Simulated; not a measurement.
# EuMg (Pm-3m): comparison of magnetic orders

Which magnetic order of EuMg (Pm-3m) lies lowest among those tried? Wanted for EuMg (Pm-3m): a comparison of magnetic orders.

Computed with the Python package of the program. Level of theory: DFT r2SCAN, plane waves, PAW.

### Step 1. The system

Symmetry: Pm-3m, No. 221, cubic system. Conventional cell: a = 4.041 Å, b = 4.041 Å, c = 4.041 Å, α = 90.00°, β = 90.00°, γ = 90.00°. Around Eu (site symmetry m-3m) lie 8 Mg at 3.50 Å. Mg (site symmetry m-3m) is surrounded by 8 Eu at 3.50 Å.

No structure file is read: the coordinates are typed or built in the script.

### Step 2. The code

Contents of run_orders.py:

```python
from dataclasses import dataclass
import warnings

import dft as az
import numpy as np


@dataclass(frozen=True)
class RunConfig:
    xc: str = "r2scan"
    mesh: tuple[int, ...] = (4, 8, 8)
    filling: str = "Fermi-Dirac"
    width_ev: float = 0.05


settings = RunConfig()


def count_gap(report):
    # lowest empty less highest filled band, counting bands; zero where they overlap
    return max(report.get("gap_by_band_count_ev") or 0.0, 0.0)

CELL = [
    (8.08266552, 0.0, 0.0),
    (0.0, 4.04133276, 0.0),
    (0.0, 0.0, 4.04133276),
]
ATOMS = [
    ("Eu", (0.25, 0.5, 0.5)),
    ("Mg", (0.0, 0.0, 0.0)),
    ("Eu", (0.75, 0.5, 0.5)),
    ("Mg", (0.5, 0.0, 0.0)),
]


def magnet(moments):
    crystal = az.Crystal(lattice=az.Lattice.of(CELL))
    for (symbol, position), moment in zip(ATOMS, moments):
        crystal = crystal.atom(symbol, position, moment=moment or None)
    return crystal

warnings.simplefilter("ignore", az.DeckWarning)

orders = {
    "FM": [7, 0, 7, 0],
    "AFM": [7, 0, -7, 0],
}

rows = []
for label, moments in orders.items():
    base = magnet(moments).calculation()
    base = base.functional(settings.xc).basis(37 * az.Ry)
    base = base.kpoints(*settings.mesh).occupations(settings.filling, width=settings.width_ev)
    base = base.spin("collinear")
    base = base.band_table()
    r = base.run().report
    rows.append((label, r["free_energy_ev"], r["magnetization_mub"], r["absolute_magnetization_mub"], max(abs(m) for m in r["site_moments_mub"]), count_gap(r)))
    print(label, "site moments:", [round(m, 2) for m in r["site_moments_mub"]])

plain = (
    magnet([0] * len(ATOMS)).calculation()
    .functional(settings.xc)
    .basis(37 * az.Ry)
    .kpoints(*settings.mesh)
    .occupations(settings.filling, width=settings.width_ev)
    .band_table()
)
r = plain.run().report
rows.append(("NM", r["free_energy_ev"], 0.0, 0.0, 0.0, count_gap(r)))

lowest = min(row[1] for row in rows)
rows = [(row[0], 1000 * (row[1] - lowest) / 2, *row[2:]) for row in sorted(rows, key=lambda row: row[1])]
print("         order  meV/magnetic atom         net muB    absolute muB  largest site muB  gap by band count eV")
for row in rows:
    print(f"{str(row[0]):>14s}  {row[1]:17.2f}  {row[2]:14.3f}  {row[3]:14.3f}  {row[4]:16.3f}  {row[5]:20.3f}")
print("lowest of these starts:", rows[0][0])
```

### Step 3. What the engine is handed

The package turns the script's settings into the engine's input (first run):

```yaml
crystal:
  lattice:
    - [8.08266552, 0.0, 0.0]
    - [0.0, 4.04133276, 0.0]
    - [0.0, 0.0, 4.04133276]
  atoms:
    - { symbol: Eu, position: [0.25, 0.5, 0.5], spin: 7.0 }
    - { symbol: Mg, position: [0.0, 0.0, 0.0] }
    - { symbol: Eu, position: [0.75, 0.5, 0.5], spin: 7.0 }
    - { symbol: Mg, position: [0.5, 0.0, 0.0] }
basis:
  ecutwfc: 503.410645550778
kpoints:
  mp_grid:
    grid: [4, 8, 8]
hamiltonian:
  xc: r2scan
magnetization:
  spin_polarized: true
scf:
  occupations:
    method: fermi_dirac
    width: 0.05
output:
  eigenvalues: true
```

### Step 4. The run

On the command line:

```sh
> python run_orders.py
```

What it wrote:

```text
FM site moments: [6.96, 0.06, 6.96, 0.06]
AFM site moments: [6.97, -0.0, -6.97, 0.0]
RunWarning: the run went on to a lower state, not held to the crystal's whole symmetry: an SCF from the atoms in a lower order of the open shells, with 28 of the crystal's symmetry operations given up (90 k-points in place of 45), reached one 0.1839 eV below the state on which the run stood (F = -21398.184893 eV). The lower state's density, forces and stress are held to no more than what was [...]
         order  meV/magnetic atom         net muB    absolute muB  largest site muB  gap by band count eV
           AFM               0.00           0.000          14.696             6.970                 0.000
            FM               4.34          14.682          14.686             6.957                 0.000
            NM            7588.32           0.000           0.000             0.000                 0.000
lowest of these starts: AFM
```

(Warnings from the package without file and line, shortened.)

It took 9.1 min on 1 thread of Arm Neoverse V1, shared host; peak memory 0.97 GiB.

### Step 5. What changed from run to run

The engine's inputs for the other runs:

Run 2, against run 1:

```diff
@@ -9 +9 @@
-    - { symbol: Eu, position: [0.75, 0.5, 0.5], spin: 7.0 }
+    - { symbol: Eu, position: [0.75, 0.5, 0.5], spin: -7.0 }
```

Run 3, against run 1:

```diff
@@ -7 +7 @@
-    - { symbol: Eu, position: [0.25, 0.5, 0.5], spin: 7.0 }
+    - { symbol: Eu, position: [0.25, 0.5, 0.5] }
@@ -9 +9 @@
-    - { symbol: Eu, position: [0.75, 0.5, 0.5], spin: 7.0 }
+    - { symbol: Eu, position: [0.75, 0.5, 0.5] }
@@ -18,2 +17,0 @@
-magnetization:
-  spin_polarized: true
```

### Step 6. What the script built

Run 3 starts from these 4 atoms:

```xyz
4
Lattice="8.083 0.000 0.000 0.000 4.041 0.000 0.000 0.000 4.041" Properties=species:S:1:pos:R:3 pbc="T T T"
Eu    2.021    2.021    2.021
Mg    0.000    0.000    0.000
Eu    6.062    2.021    2.021
Mg    4.041    0.000    0.000
```

### Step 7. What each run gave

The 3 runs, in the order started:

```csv
run,order,energy from run 2 (meV/atom),moment (μB/cell),SCF cycles,CPU time (s)
1,FM,2.17,14.68,18,140
2,AFM,0.00,0.00,17,78
3,NM,3794.16,0.00,32,320
```

Energies are free energies F = E - TS of the smeared occupations. 

### Step 8. Outcome

| quantity | value |
| --- | --- |
| runs compared | 3 |
| FM site moments (as printed) | [6.96, 0.06, 6.96, 0.06] |
| AFM site moments (as printed) | [6.97, -0.0, -6.97, 0.0] |

Run 3 has settings that are off on purpose, so what rests on it isn't a property of the system. In order of energy: antiferro- or ferrimagnetic (+0.0 meV an atom, largest site moment 6.97 μB), ferromagnetic (+2.2 meV an atom, largest site moment 6.96 μB) and non-magnetic (+3794.2 meV an atom, largest site moment 0.00 μB). These are the states reached from the starts typed. What to keep in mind:
- Open f shells: without a Hubbard U, without spin-orbit coupling; the state reached hangs on the start and needn't be the lowest.
- r2SCAN tends to overestimate the moments of itinerant magnets.
- This cell is a computed structure, which may not be the phase found in nature.
- Each row is the state reached from that start at the given structure, not necessarily the lowest of its order; other orders weren't tried.
- The script silences the warnings on its input, which a real study should read.
